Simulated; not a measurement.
# HfO2: one atom moved over a plane

This session takes HfO2 and sets out to map the energy of atom 2 (O) over a plane.

Computed with an electronic-structure code (DFT LDA, scalar-relativistic, plane waves, PAW, unless a step's input says otherwise).

## Step 1: The system as given

It takes space group Fm-3m (No. 225, cubic). The conventional cell has a = 5.115 Å, b = 5.115 Å, c = 5.115 Å, α = 90.00°, β = 90.00°, γ = 90.00°. Around Hf (site symmetry m-3m) lie 8 O at 2.21 Å. O (site symmetry -43m) has 4 Hf at 2.21 Å as nearest neighbours.

Structure file:

```
CELL_PARAMETERS angstrom
0.00000 2.55750 2.55750
2.55750 0.00000 2.55750
2.55750 2.55750 0.00000
ATOMIC_POSITIONS crystal
Hf 0.00000 0.00000 0.00000
O 0.25000 0.25000 0.25000
O 0.75000 0.75000 0.75000
```

No relaxation comes first: the listed cell is the starting point.

## Step 2: The reference cell

Reference values: F = -16592.8659 eV; pressure -16.55 GPa; largest force 0.000 eV/Å; gap on the mesh 3.50 eV. It was computed beforehand with the settings of the runs below.

## Step 3: Next: one atom moved over a plane

Atom 2 (O) is moved by p along (0.000, 1.000, 0.000) and q along (0.000, 0.000, 1.000) (Å), all else fixed; its images in the other cells move with it. Points alike by symmetry are run once.

## Step 4: Point p = -0.450, q = -0.450

File input.yaml:

```yaml
crystal:
  lattice:
    - [0.0, 2.5575, 2.5575]
    - [2.5575, 0.0, 2.5575]
    - [2.5575, 2.5575, 0.0]
  atoms:
    - { symbol: Hf, position: [0.0, 0.0, 0.0] }
    - { symbol: O, position: [0.0740469208, 0.25, 0.25] }
    - { symbol: O, position: [0.75, 0.75, 0.75] }
basis:
  ecutwfc: 420
kpoints:
  mp_grid: { grid: [8, 8, 8] }
hamiltonian:
  xc: lda
scf:
  occupations: { method: gaussian, width: 0.05 }
output:
  forces: true
  stress: true
  eigenvalues: true
```

Output, shortened:

```text
Warning: RAYON_NUM_THREADS=1 ignored (pool sized by the plan → 1); use --threads N
[...]
Pseudopotentials: kind: paw
Pseudopotential: Hf, paw, valence charge 26, recommended cutoff 420 eV (normal), Hf.paw
Pseudopotential: O, paw, valence charge 6, recommended cutoff 420 eV (normal), O.paw
Functional definition: SPW92
[...]
Crystal: 3 atoms, lattice volume = 33.456 Å³
Basis set: ecut = 420 eV, 645 PW (Γ)
Bands: 23, of which v1, the nominal top of the filled ones, is band 19 counted from 1 (18 counted from 0)
Symmetry: 2 space group operations
Space group: Cm (ITA 8), of the structure as read, at distance tolerance 3.2e-5 Å
k-points: 150 of 512 (time reversal used)
[...]
SCF iter   1: F=—  HF=-16590.510737 eV  |F-HF|=—  |Δ(HF+E_count)|=         —  Δρ=2.14e-2  dr2=1.37e-1  ethr=1.77e-3  ⟨swp⟩=5.6  Hψ=13140  notcnv=0
[...]
SCF iter   8: F=-16590.478139 eV  HF=-16590.478139 eV  |F-HF|=5.38e-10  |Δ(HF+E_count)|=   1.25e-8  Δρ=6.72e-6  dr2=4.70e-9  ethr=1.85e-10  ⟨swp⟩=4.8  Hψ=13349  notcnv=0
[...]
SCF converged after 8 iterations
Free energy (F): -16590.478139 eV
[...]
E sigma→0 (E₀):  -16590.478139 eV
Fermi energy:    16.790358 eV
[...]
--- Forces (eV/Å), atoms counted from 1 ---
  atom   1  Hf    -5.52878648    -2.79222970    -2.79222970
  atom   2  O      6.10410938     6.33776824     6.33776824
  atom   3  O     -0.57536529    -3.54555430    -3.54555430
[...]
--- Stress (GPa, compression-positive) ---
       16.906506      23.431427      23.431427
       23.431429      18.153041       5.513732
       23.431429       5.513732      18.153041
  P = ⅓ Tr σ = 17.7375 GPa (177.375 kbar)
--- Band table (eV; the first three rows and the last of 150) ---
  k-point 0: bands = ["-45.5525", "-14.6697", "-14.2151", "-14.1360", "-3.5620", "-0.3344", "4.5259", "4.5497", "4.5620", "4.5867", "4.6067", "4.6633", "4.8596", "9.0820", "9.8041", "10.8128", "13.2714", "14.4119", "14.5584", "19.1478", "19.8067", "19.9546", "23.7458"]
[...]
```

Wall time 9.4 s (1 thread of an Arm CPU, shared host); peak memory 0.39 GiB.

## Step 5: p = -0.450, q = 0.000

input.yaml, as its differences from that of step 4:

```diff
@@ -7,3 +7,3 @@
     - { symbol: Hf, position: [0.0, 0.0, 0.0] }
-    - { symbol: O, position: [0.0740469208, 0.25, 0.25] }
+    - { symbol: O, position: [0.1620234604, 0.3379765396, 0.1620234604] }
     - { symbol: O, position: [0.75, 0.75, 0.75] }
```

Output, shortened:

```text
Warning: RAYON_NUM_THREADS=1 ignored (pool sized by the plan → 1); use --threads N
[...]
[... 4 set-up lines as earlier in the session ...]
[...]
Crystal: 3 atoms, lattice volume = 33.456 Å³
Basis set: ecut = 420 eV, 645 PW (Γ)
Bands: 23, of which v1, the nominal top of the filled ones, is band 19 counted from 1 (18 counted from 0)
Symmetry: 4 space group operations
Space group: Imm2 (ITA 44), of the structure as read, at distance tolerance 3.2e-5 Å
k-points: 95 of 512 (time reversal used)
[...]
SCF iter   1: F=—  HF=-16591.865496 eV  |F-HF|=—  |Δ(HF+E_count)|=         —  Δρ=1.98e-2  dr2=1.22e-1  ethr=1.77e-3  ⟨swp⟩=4.5  Hψ=7930  notcnv=0
[...]
SCF iter   8: F=-16591.835953 eV  HF=-16591.835953 eV  |F-HF|=3.93e-10  |Δ(HF+E_count)|=   5.73e-8  Δρ=6.88e-6  dr2=4.65e-9  ethr=2.63e-10  ⟨swp⟩=4.5  Hψ=8260  notcnv=0
[...]
SCF converged after 8 iterations
Free energy (F): -16591.835953 eV
[...]
E sigma→0 (E₀):  -16591.835953 eV
Fermi energy:    16.944023 eV
[...]
--- Forces (eV/Å), atoms counted from 1 ---
  atom   1  Hf    -0.00000000    -0.88149358    -0.00000000
  atom   2  O      0.00000000     4.99181406     0.00000000
  atom   3  O      0.00000000    -4.11032017    -0.00000000
[...]
--- Stress (GPa, compression-positive) ---
       -7.501317       0.000000      13.592621
        0.000000      10.108741       0.000000
       13.592621       0.000000      -7.501317
  P = ⅓ Tr σ = -1.6313 GPa (-16.313 kbar)
--- Band table (eV; the first three rows and the last of 95) ---
  k-point 0: bands = ["-45.7731", "-14.3965", "-14.3957", "-14.3922", "-3.5323", "-0.4023", "4.2674", "4.2788", "4.2794", "4.3192", "4.3489", "4.3934", "4.5761", "9.5739", "9.6631", "10.4780", "13.8781", "14.4723", "14.6116", "18.7591", "19.4891", "19.9904", "23.7446"]
[...]
```

Wall time 5.5 s (1 thread of an Arm CPU, shared host); peak memory 0.35 GiB.

## Step 6: p = -0.450, q = -0.225

input.yaml, as its differences from that of step 5:

```diff
@@ -7,3 +7,3 @@
     - { symbol: Hf, position: [0.0, 0.0, 0.0] }
-    - { symbol: O, position: [0.1620234604, 0.3379765396, 0.1620234604] }
+    - { symbol: O, position: [0.1180351906, 0.2939882698, 0.2060117302] }
     - { symbol: O, position: [0.75, 0.75, 0.75] }
```

Output, shortened:

```text
Warning: RAYON_NUM_THREADS=1 ignored (pool sized by the plan → 1); use --threads N
[...]
[... 4 set-up lines as earlier in the session ...]
[...]
Crystal: 3 atoms, lattice volume = 33.456 Å³
Basis set: ecut = 420 eV, 645 PW (Γ)
Bands: 23, of which v1, the nominal top of the filled ones, is band 19 counted from 1 (18 counted from 0)
Symmetry: 1 space group operations
Space group: P1 (ITA 1), of the structure as read, at distance tolerance 3.2e-5 Å
k-points: 260 of 512 (time reversal used)
[...]
SCF iter   1: F=—  HF=-16591.541484 eV  |F-HF|=—  |Δ(HF+E_count)|=         —  Δρ=2.02e-2  dr2=1.25e-1  ethr=1.77e-3  ⟨swp⟩=4.6  Hψ=21787  notcnv=0
[...]
SCF iter   8: F=-16591.511271 eV  HF=-16591.511271 eV  |F-HF|=3.20e-8  |Δ(HF+E_count)|=   1.08e-7  Δρ=1.29e-5  dr2=3.81e-8  ethr=2.63e-10  ⟨swp⟩=5.8  Hψ=27194  notcnv=0
[...]
SCF converged after 8 iterations
Free energy (F): -16591.511271 eV
[...]
E sigma→0 (E₀):  -16591.511271 eV
Fermi energy:    16.999627 eV
[...]
--- Forces (eV/Å), atoms counted from 1 ---
  atom   1  Hf    -2.38550749    -1.33238782    -1.37765707
  atom   2  O      2.72691193     5.31904503     2.93626320
  atom   3  O     -0.34154263    -3.98687940    -1.55873343
[...]
--- Stress (GPa, compression-positive) ---
       -1.358958       9.586624      16.448256
        9.586625      11.866314       3.065131
       16.448257       3.065132      -0.524024
  P = ⅓ Tr σ = 3.3278 GPa (33.278 kbar)
--- Band table (eV; the first three rows and the last of 260) ---
  k-point 0: bands = ["-45.7133", "-14.4866", "-14.3522", "-14.2955", "-3.5318", "-0.3911", "4.3333", "4.3509", "4.3605", "4.3869", "4.4202", "4.4689", "4.6551", "9.4203", "9.6889", "10.5772", "13.7221", "14.4520", "14.5648", "19.0057", "19.5184", "19.8990", "23.8458"]
[...]
```

Run time: 16 s. Hardware: 1 thread of an Arm CPU, shared host; peak memory 0.45 GiB.

## Step 7: p = -0.225, q = 0.000

input.yaml, as its differences from that of step 6:

```diff
@@ -7,3 +7,3 @@
     - { symbol: Hf, position: [0.0, 0.0, 0.0] }
-    - { symbol: O, position: [0.1180351906, 0.2939882698, 0.2060117302] }
+    - { symbol: O, position: [0.2060117302, 0.2939882698, 0.2060117302] }
     - { symbol: O, position: [0.75, 0.75, 0.75] }
```

Output, shortened:

```text
[...]
SCF converged after 8 iterations
Free energy (F): -16592.625748 eV
[...]
E sigma→0 (E₀):  -16592.625748 eV
Fermi energy:    16.884615 eV
[...]
--- Forces (eV/Å), atoms counted from 1 ---
  atom   1  Hf     0.00000000    -0.36390816    -0.00000000
  atom   2  O      0.00000000     2.18548061     0.00000000
  atom   3  O      0.00000000    -1.82156332    -0.00000000
[...]
--- Stress (GPa, compression-positive) ---
      -14.373386       0.000000       5.734761
        0.000000      -9.703975       0.000000
        5.734761       0.000000     -14.373386
  P = ⅓ Tr σ = -12.8169 GPa (-128.169 kbar)
--- Band table (eV; the first three rows and the last of 95) ---
  k-point 0: bands = ["-45.9201", "-14.4972", "-14.4857", "-14.4590", "-3.3078", "-0.4047", "4.1129", "4.1147", "4.1233", "4.1572", "4.1817", "4.2100", "4.4016", "9.6450", "9.7624", "10.1221", "14.2933", "14.5032", "14.5519", "18.7523", "18.9986", "20.3319", "24.3902"]
[...]
```

Wall time 5.9 s (1 thread of an Arm CPU, shared host); peak memory 0.35 GiB.

## Step 8: At p = -0.225, q = -0.225

input.yaml, as its differences from that of step 7:

```diff
@@ -7,3 +7,3 @@
     - { symbol: Hf, position: [0.0, 0.0, 0.0] }
-    - { symbol: O, position: [0.2060117302, 0.2939882698, 0.2060117302] }
+    - { symbol: O, position: [0.1620234604, 0.25, 0.25] }
     - { symbol: O, position: [0.75, 0.75, 0.75] }
```

Output, shortened:

```text
[...]
SCF converged after 8 iterations
Free energy (F): -16592.362630 eV
[...]
E sigma→0 (E₀):  -16592.362630 eV
Fermi energy:    16.976685 eV
[...]
--- Forces (eV/Å), atoms counted from 1 ---
  atom   1  Hf    -1.05107146    -0.61765993    -0.61765993
  atom   2  O      1.25664919     2.38469859     2.38469859
  atom   3  O     -0.20558858    -1.76707361    -1.76707361
[...]
--- Stress (GPa, compression-positive) ---
      -11.139688       6.903491       6.903491
        6.903491      -7.538249       2.098551
        6.903491       2.098551      -7.538249
  P = ⅓ Tr σ = -8.7387 GPa (-87.387 kbar)
--- Band table (eV; the first three rows and the last of 150) ---
  k-point 0: bands = ["-45.8672", "-14.4892", "-14.4542", "-14.4201", "-3.3551", "-0.4067", "4.1652", "4.1798", "4.1854", "4.2094", "4.2448", "4.2807", "4.4700", "9.6203", "9.6521", "10.2712", "14.1458", "14.4625", "14.5518", "18.9038", "19.1206", "20.1491", "24.2992"]
[...]
```

It took 9.4 s on 1 thread of an Arm CPU, shared host; peak memory 0.39 GiB.

## Step 9: The scan collected

Energy above the undisturbed cell in eV/cell; points alike by symmetry are filled in, and a dash was not computed:

```csv
p \ q,-0.450,-0.225,0.000,0.225,0.450
-0.450,2.388,1.355,1.030,1.355,2.388
-0.225,1.355,0.503,0.240,0.503,1.355
0.000,1.030,0.240,0.000,0.240,1.030
0.225,1.355,0.503,0.240,0.503,1.355
0.450,2.388,1.355,1.030,1.355,2.388
```

Pressure in GPa:

```csv
p \ q,-0.450,-0.225,0.000,0.225,0.450
-0.450,17.7,3.3,-1.6,3.3,17.7
-0.225,3.3,-8.7,-12.8,-8.7,3.3
0.000,-1.6,-12.8,-16.5,-12.8,-1.6
0.225,3.3,-8.7,-12.8,-8.7,3.3
0.450,17.7,3.3,-1.6,3.3,17.7
```

Gap on the mesh in eV:

```csv
p \ q,-0.450,-0.225,0.000,0.225,0.450
-0.450,3.37,3.28,3.04,3.28,3.37
-0.225,3.28,3.63,3.41,3.63,3.28
0.000,3.04,3.41,3.50,3.41,3.04
0.225,3.28,3.63,3.41,3.63,3.28
0.450,3.37,3.28,3.04,3.28,3.37
```

## Step 10: Outcome

| quantity | value |
| --- | --- |
| highest point | 2.388 eV/cell at (p, q) = (-0.450, -0.450) |
| lowest point away from the origin | 0.240 eV/cell at (-0.225, 0.000) |

No computed point lies below the origin. The gap on the mesh runs from 3.04 to 3.63 eV over the map. These runs have no spin-orbit coupling; with Hf it would split and shift bands.

These are semilocal Kohn-Sham gaps, which aren't the measured quantity. Such gaps usually fall short of the measured ones.
